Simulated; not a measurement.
# TiC: response to strain

Aim: deform TiC (equal xx and yy strain of -1 %) and compute stress, forces and field gradients with LAPW, PAW and all-electron datasets made for the crystal.

Computed with an electronic-structure code (DFT PBE, scalar-relativistic, unless a step's input says otherwise).

### 1 The starting structure

It takes space group Fm-3m (No. 225, cubic). Conventional cell: a = 4.328 Å, b = 4.328 Å, c = 4.328 Å, α = 90.00°, β = 90.00°, γ = 90.00°. Ti (site symmetry m-3m) has 6 C at 2.16 Å as nearest neighbours. C (site symmetry m-3m) is surrounded by 6 Ti at 2.16 Å.

Structure file:

```cif
data_structure
_symmetry_space_group_name_H-M 'P 1'
_symmetry_Int_Tables_number 1
_cell_length_a 3.0604
_cell_length_b 3.0604
_cell_length_c 3.0604
_cell_angle_alpha 60.000
_cell_angle_beta 60.000
_cell_angle_gamma 60.000
_cell_volume 20.27
loop_
_atom_site_label
_atom_site_type_symbol
_atom_site_fract_x
_atom_site_fract_y
_atom_site_fract_z
_atom_site_occupancy
Ti1 Ti 0.00000 0.00000 0.00000 1
C1 C 0.50000 0.50000 0.50000 1
```

Atoms are numbered in the order of the input: Ti1, C2.

### 2 The deformed structure

Space group Fm-3m before, I4/mmm after.

### 3 Full-potential LAPW

The input, input.yaml:

```yaml
crystal:
  lattice:
    - [0.0, 2.14236, 2.164]
    - [2.14236, 0.0, 2.164]
    - [2.14236, 2.14236, 0.0]
  atoms:
    - { symbol: Ti, position: [0.0, 0.0, 0.0] }
    - { symbol: C, position: [0.5, 0.5, 0.5] }
kpoints:
  mp_grid: { grid: [16, 16, 16] }
  band_path:
    path:
      - [0.0, 0.0, 0.0]
      - [0.0, 0.5, 0.5]
      - [0.25, 0.75, 0.5]
      - [0.0, 0.5, 0.0]
      - [0.0, 0.0, 0.0]
      - [0.5, 0.5, 0.0]
      - [0.3725125, 0.6274875, 0.0]
      - [-0.3725125, 0.3725125, 0.0]
      - [0.0, 0.0, 0.0]
    npoints: 5
scf:
  occupations: { method: fermi_dirac, width: 0.03 }
hamiltonian:
  xc: pbe
  pseudopotentials: { kind: all_electron, lapw: { basis_error: 0.001 } }
output:
  forces: true
  stress: true
  eigenvalues: true
```

The run is started by

```sh
> dft run input.yaml --threads 1 --pin off --max-ram 3072MiB --backend cpu --events-out ev --progress --plain --runs-dir out
```

The log of the run, shortened:

```text
LAPW: plane waves up to 9.151 Å⁻¹, error target 1.0e-3 eV per atom; small_component_spin mean_spin; C in spheres of 0.929 Å, 6 of its electrons in bands, Dirac shells []; Ti in spheres of 1.213 Å, 18 of its electrons in bands, Dirac shells []
[...]
Pseudopotentials: kind: all_electron
Pseudopotential: Ti, LAPW, valence charge 18, Koelling and Harmon's equation, gaussian nucleus
Pseudopotential: C, LAPW, valence charge 6, Koelling and Harmon's equation, gaussian nucleus
Functional definition: PBE
[...]
Crystal: 2 atoms, lattice volume = 19.864 Å³
Basis set: ecut = 319.08490537771564 eV, 259 PW (Γ), exchange–correlation at level 2
Bands: 16, of which v1, the nominal top of the filled ones, is band 12 counted from 1 (11 counted from 0)
Symmetry: 16 space group operations
Space group: I4/mmm (ITA 139), of the structure as read, at distance tolerance 2.7e-5 Å
k-points: 349 of 4096
[...]
SCF iter   1: F=—  HF=-24274.154579 eV  |F-HF|=—  |Δ(HF+E_count)|=         —  Δρ=1.62e-1  dr2=6.34e0  ethr=2.64e-2  ⟨swp⟩=2.0  Hψ=34897  notcnv=0
[...]
the basis was enlarged: its passes take 118.4 KiB over the memory plan, 1 of 1 planned eigensolver slots
[...]
SCF iter   9: F=-24271.848480 eV  HF=-24271.848480 eV  |F-HF|=7.28e-11  |Δ(HF+E_count)|=   5.87e-8  Δρ=3.61e-7  dr2=1.99e-11  ethr=3.15e-10  ⟨swp⟩=2.0  Hψ=15807  notcnv=0
[...]
NSCF: frozen V_eff on 41 k-points
SCF converged after 9 iterations
Free energy (F): -24271.848480 eV
[...]
E sigma→0 (E₀):  -24271.847873 eV
Entropy (-TS):   -0.001214 eV (-0.607 meV/atom)
Fermi energy:    15.524506 eV
[...]
--- Forces (eV/Å), atoms counted from 1 ---
  atom   1  Ti     0.00000000     0.00000000     0.00000000
  atom   2  C      0.00000000    -0.00000000    -0.00000000
[...]
--- Stress (GPa, compression-positive) ---
        7.557856       0.000000       0.000000
        0.000000       7.557856      -0.000000
        0.000000      -0.000000       3.482532
  P = ⅓ Tr σ = 6.1994 GPa (61.994 kbar)
--- Band table (eV; the first three rows and the last of 349) ---
  k-point 0: bands = ["-422.5161", "-422.5067", "-422.5067", "-249.0625", "-40.9483", "-16.9813", "-16.9687", "-16.9687", "3.0306", "16.1883", "16.2662", "16.2662", "17.2098", "17.2500", "17.2500", "17.2647"]
[...]
```

Run time: 37 s. Hardware: 1 thread of Intel Xeon Platinum 8375C at 2.90GHz (Ice Lake), shared host; peak memory 0.72 GiB.

In short: pressure 6.20 GPa; no gap.

### 4 Frozen-core PAW

The input, input.yaml:

```yaml
crystal:
  lattice:
    - [0.0, 2.14236, 2.164]
    - [2.14236, 0.0, 2.164]
    - [2.14236, 2.14236, 0.0]
  atoms:
    - { symbol: Ti, position: [0.0, 0.0, 0.0] }
    - { symbol: C, position: [0.5, 0.5, 0.5] }
kpoints:
  mp_grid: { grid: [16, 16, 16] }
scf:
  occupations: { method: fermi_dirac, width: 0.03 }
hamiltonian:
  xc: pbe
  pseudopotentials: { kind: paw }
output:
  forces: true
  stress: true
  eigenvalues: true
  efg: { contact_densities: true }
  write_density: true
  write_potential: true
  elf: true
  volumetric_format: npy
```

The run is started by

```sh
> dft run input.yaml --threads 1 --pin off --max-ram 3072MiB --backend cpu --events-out ev --progress --plain --runs-dir out
```

The log of the run, shortened:

```text
[...]
Pseudopotentials: kind: paw
Pseudopotential: Ti, paw, valence charge 12, recommended cutoff 420 eV (normal)
Pseudopotential: C, paw, valence charge 4, recommended cutoff 420 eV (normal)
[... 1 set-up line as earlier in the session ...]
[...]
Crystal: 2 atoms, lattice volume = 19.864 Å³
Basis set: ecut = 420 eV, 387 PW (Γ), exchange–correlation on 48×48×48 points (8 copies of the dense FFT grid, shifted against one another)
Bands: 12, of which v1, the nominal top of the filled ones, is band 8 counted from 1 (7 counted from 0)
[... 2 set-up lines as earlier in the session ...]
k-points: 349 of 4096
[...]
SCF iter   1: F=—  HF=-2752.261665 eV  |F-HF|=—  |Δ(HF+E_count)|=         —  Δρ=3.84e-3  dr2=2.22e-3  ethr=1.77e-3  ⟨swp⟩=4.3  Hψ=19929  notcnv=0
[...]
Fermi energy:    15.074014 eV
[...]
--- Forces (eV/Å), atoms counted from 1 ---
  atom   1  Ti     0.00000000     0.00000000     0.00000000
  atom   2  C      0.00000000    -0.00000000    -0.00000000
[...]
--- Stress (GPa, compression-positive) ---
        7.578097       0.000000      -0.000000
        0.000000       7.578097      -0.000000
       -0.000000      -0.000000       3.509590
  P = ⅓ Tr σ = 6.2219 GPa (62.219 kbar)
--- PAW observables at the nuclei: V_zz in 10²¹ V/m², potentials from the cell's mean, atoms counted from 1 ---
  atom   1  Ti V_zz =    +0.848858   η = 0.0000   by run symmetry: allowed
            electrostatic potential = -2533.559550 V   contact ρ = 56786.639246 e/Å³
  atom   2  C  V_zz =    +0.106559   η = 0.0000   by run symmetry: allowed
            electrostatic potential = -422.713639 V   contact ρ = 869.946509 e/Å³
--- Band table (eV; the first three rows and the last of 349) ---
  k-point 0: bands = ["-41.3963", "-17.4279", "-17.4153", "-17.4153", "2.5781", "15.7383", "15.8162", "15.8162", "16.7591", "16.7991", "16.7991", "16.8160"]
[...]
```

It took 7 s on 1 thread of Intel Xeon Platinum 8375C at 2.90GHz (Ice Lake), shared host; peak memory 0.44 GiB.

In short: pressure 6.22 GPa; no gap; Vzz Ti1 0.85 (η = 0.00), C2 0.11 (η = 0.00) (10²¹ V/m²).

The fields are shown in the conventional cell of this run's space group, carried over from its grid by interpolation.

Density in a lattice plane of the grid's cell (edges 3.03 and 4.33 Å, at 0.000 of the third edge), which holds Ti and C.

Ten even steps from '0' (0.14 e/Å³) to '9' (10.13 e/Å³):
```
9863000000000368
6531000000000135
2210000000000012
0000000000000000
0000000000000000
0000000000000000
0000000000000000
1110000000000011
1110000000000011
1111000000000111
1110000000000011
1110000000000011
0000000000000000
0000000000000000
0000000000000000
0000000000000000
2210000000000012
6531000000000135
9863000000000368
9973100000001379
```
Columns run along the first of these edges and rows up along the second, over one cell in 16 and 20 even steps from the bottom left corner. Atoms in the plane (fractional): Ti at (0.00, 0.00), C at (0.00, 0.50).

ELF in the same plane.

Values, 12 rows by 8 columns:
```
0.44 0.62 0.26 0.09 0.22 0.09 0.26 0.62
0.52 0.34 0.08 0.11 0.20 0.11 0.08 0.34
0.33 0.30 0.25 0.20 0.18 0.20 0.25 0.30
0.76 0.76 0.65 0.35 0.20 0.35 0.65 0.76
0.45 0.71 0.79 0.48 0.22 0.48 0.79 0.71
0.01 0.49 0.80 0.52 0.23 0.52 0.80 0.49
0.45 0.71 0.79 0.48 0.22 0.48 0.79 0.71
0.76 0.76 0.65 0.35 0.20 0.35 0.65 0.76
0.33 0.30 0.25 0.20 0.18 0.20 0.25 0.30
0.52 0.34 0.08 0.11 0.20 0.11 0.08 0.34
0.44 0.62 0.26 0.09 0.22 0.09 0.26 0.62
0.00 0.47 0.43 0.10 0.23 0.10 0.43 0.47
```
Columns run along the first of these edges and rows up along the second, over one cell in 8 and 12 even steps from the bottom left corner. Atoms in the plane (fractional): Ti at (0.00, 0.00), C at (0.00, 0.50).

Both are smooth fields of the valence electrons: close to the nuclei they are not physical.

The highest ELF values outside the cores: 0.80 in the shell around C, 0.7 Å from C.

### 5 Datasets made for this crystal

input.yaml, as its differences from that of step 4:

```diff
@@ -14,3 +14,3 @@
   xc: pbe
-  pseudopotentials: { kind: paw }
+  pseudopotentials: { kind: all_electron, datasets: crystal }
 output:
@@ -20,5 +20 @@
   efg: { contact_densities: true }
-  write_density: true
-  write_potential: true
-  elf: true
-  volumetric_format: npy
```

The run is started by

```sh
> dft run input.yaml --threads 1 --pin off --max-ram 3072MiB --backend cpu --events-out ev --progress --plain --runs-dir out
```

The log of the run, shortened:

```text
[...]
[... 1 set-up line as earlier in the session ...]
Pseudopotential: Ti, paw, valence charge 12, recommended cutoff 360 eV (normal), Koelling and Harmon's equation, gaussian nucleus
Pseudopotential: C, paw, valence charge 4, recommended cutoff 360 eV (normal), Koelling and Harmon's equation, gaussian nucleus
[... 1 set-up line as earlier in the session ...]
[...]
Crystal: 2 atoms, lattice volume = 19.864 Å³
Basis set: ecut = 360 eV, 331 PW (Γ), exchange–correlation on 40×40×40 points (8 copies of the dense FFT grid, shifted against one another)
Bands: 12, of which v1, the nominal top of the filled ones, is band 8 counted from 1 (7 counted from 0)
[... 2 set-up lines as earlier in the session ...]
k-points: 349 of 4096
[...]
--- Forces (eV/Å), atoms counted from 1 ---
  atom   1  Ti     0.00000000     0.00000000     0.00000000
  atom   2  C      0.00000000    -0.00000000    -0.00000000
[...]
--- Stress (GPa, compression-positive) ---
        7.559527       0.000000      -0.000000
        0.000000       7.559527      -0.000000
       -0.000000      -0.000000       3.485200
  P = ⅓ Tr σ = 6.2014 GPa (62.014 kbar)
--- PAW observables at the nuclei: V_zz in 10²¹ V/m², potentials from the cell's mean, atoms counted from 1 ---
  atom   1  Ti V_zz =    +0.837851   η = 0.0000   by run symmetry: allowed
            electrostatic potential = -2533.376605 V   contact ρ = 56834.098182 e/Å³
  atom   2  C  V_zz =    +0.108183   η = 0.0000   by run symmetry: allowed
            electrostatic potential = -422.721665 V   contact ρ = 870.096134 e/Å³
--- Band table (eV; the first three rows and the last of 349) ---
  k-point 0: bands = ["-40.9481", "-16.9811", "-16.9686", "-16.9686", "3.0307", "16.1883", "16.2662", "16.2662", "17.2099", "17.2501"]
[...]
```

Wall time 28 s (1 thread of Intel Xeon Platinum 8375C at 2.90GHz (Ice Lake), shared host); peak memory 0.71 GiB.

In short: pressure 6.20 GPa; no gap; Vzz Ti1 0.84 (η = 0.00), C2 0.11 (η = 0.00) (10²¹ V/m²).

### 6 Side by side

Stress (GPa, compression positive):

| method | xx | yy | zz | yz | xz | xy |
| --- | --- | --- | --- | --- | --- | --- |
| LAPW | 7.56 | 7.56 | 3.48 | 0.00 | 0.00 | 0.00 |
| PAW | 7.58 | 7.58 | 3.51 | 0.00 | 0.00 | 0.00 |
| crystal datasets | 7.56 | 7.56 | 3.49 | 0.00 | 0.00 | 0.00 |

| method | pressure (GPa) | Vzz Ti1 (10²¹ V/m²) | Vzz C2 (10²¹ V/m²) | SCF cycles, all passes |
| --- | --- | --- | --- | --- |
| LAPW | 6.20 | – | – | 9 |
| PAW | 6.22 | 0.85 | 0.11 | 6 |
| crystal datasets | 6.20 | 0.84 | 0.11 | 9 |

### 7 What came out

| quantity | value |
| --- | --- |
| pressure | LAPW 6.20, PAW 6.22, crystal datasets 6.20 GPa |
| largest shear or deviatoric stress (LAPW) | 2.72 GPa |

**Reading.** The largest part of the stress beyond the pressure is 2.72 GPa in size, in the zz component; the atoms are carried along and not relaxed. No run of the undeformed cell stands beside it, so the pressure holds what the given cell had before the change. PAW: stress within 0.03 GPa of LAPW. Crystal datasets: stress within 0.01 GPa of LAPW.
